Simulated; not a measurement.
# In2O3: response properties

Computed with an electronic-structure code (DFT PBE, scalar-relativistic, plane waves, PAW, unless a step's input says otherwise).

## Step 1: The starting structure

Symmetry: R-3c, No. 167, trigonal system. The conventional cell has a = 5.487 Å, b = 5.487 Å, c = 14.510 Å, α = 90.00°, β = 90.00°, γ = 120.00°. Around In (site symmetry 3) lie 6 O at 2.12 to 2.26 Å. O (site symmetry 2) has 4 In at 2.12 to 2.26 Å as nearest neighbours.

Structure file:

```xyz
10
Lattice="2.7435 1.5840 4.8367 -2.7435 1.5840 4.8367 0.0000 -3.1679 4.8367" Properties=species:S:1:pos:R:3 pbc="T T T"
In    0.0000    0.0000    5.1846
In    0.0000    0.0000    2.0704
In    0.0000    0.0000    9.3254
In    0.0000    0.0000   12.4396
O    -1.1084    1.5840    8.4642
O    -0.8176   -1.7519    8.4642
O     1.9259    0.1679    8.4642
O     1.1084   -1.5840    6.0458
O     0.8176    1.7519    6.0458
O    -1.9259   -0.1679    6.0458
```

Source of the structure: the Crystallography Open Database.

(A quick probe on a coarse mesh, which set the mesh and smearing, is not shown.)

## Step 3: The relaxation

File input.yaml:

```yaml
crystal:
  lattice:
    - [2.7435, 1.5839604635, 4.8366666667]
    - [-2.7435, 1.5839604635, 4.8366666667]
    - [0.0, -3.167920927, 4.8366666667]
  atoms:
    - { symbol: In, position: [0.35731, 0.35731, 0.35731] }
    - { symbol: In, position: [0.14269, 0.14269, 0.14269] }
    - { symbol: In, position: [0.64269, 0.64269, 0.64269] }
    - { symbol: In, position: [0.85731, 0.85731, 0.85731] }
    - { symbol: O, position: [0.548, 0.952, 0.25] }
    - { symbol: O, position: [0.25, 0.548, 0.952] }
    - { symbol: O, position: [0.952, 0.25, 0.548] }
    - { symbol: O, position: [0.452, 0.048, 0.75] }
    - { symbol: O, position: [0.75, 0.452, 0.048] }
    - { symbol: O, position: [0.048, 0.75, 0.452] }
basis:
  ecutwfc: 240.0
kpoints:
  mp_grid: { grid: [6, 6, 6] }
hamiltonian:
  xc: pbe
scf:
  occupations: { method: gaussian, width: 0.02 }
output:
  forces: true
  stress: true
  eigenvalues: true
  write_density: true
  write_potential: true
  elf: true
  volumetric_format: npy
relax:
  adjacent_minimum: "off"
  f_tol: 0.005
  max_steps: 80
  cell: { stress_tol: 0.05 }
```

Run with:

```
dft run input.yaml --threads 1 --pin off --max-ram 2560MiB --backend cpu --events-out ev --progress --plain --runs-dir out
```

Q: Estimate wall time and peak memory on 1 thread of AMD EPYC 7R43 (Zen 3), shared host.

About 3.9 min, with a peak of 0.44 GiB.
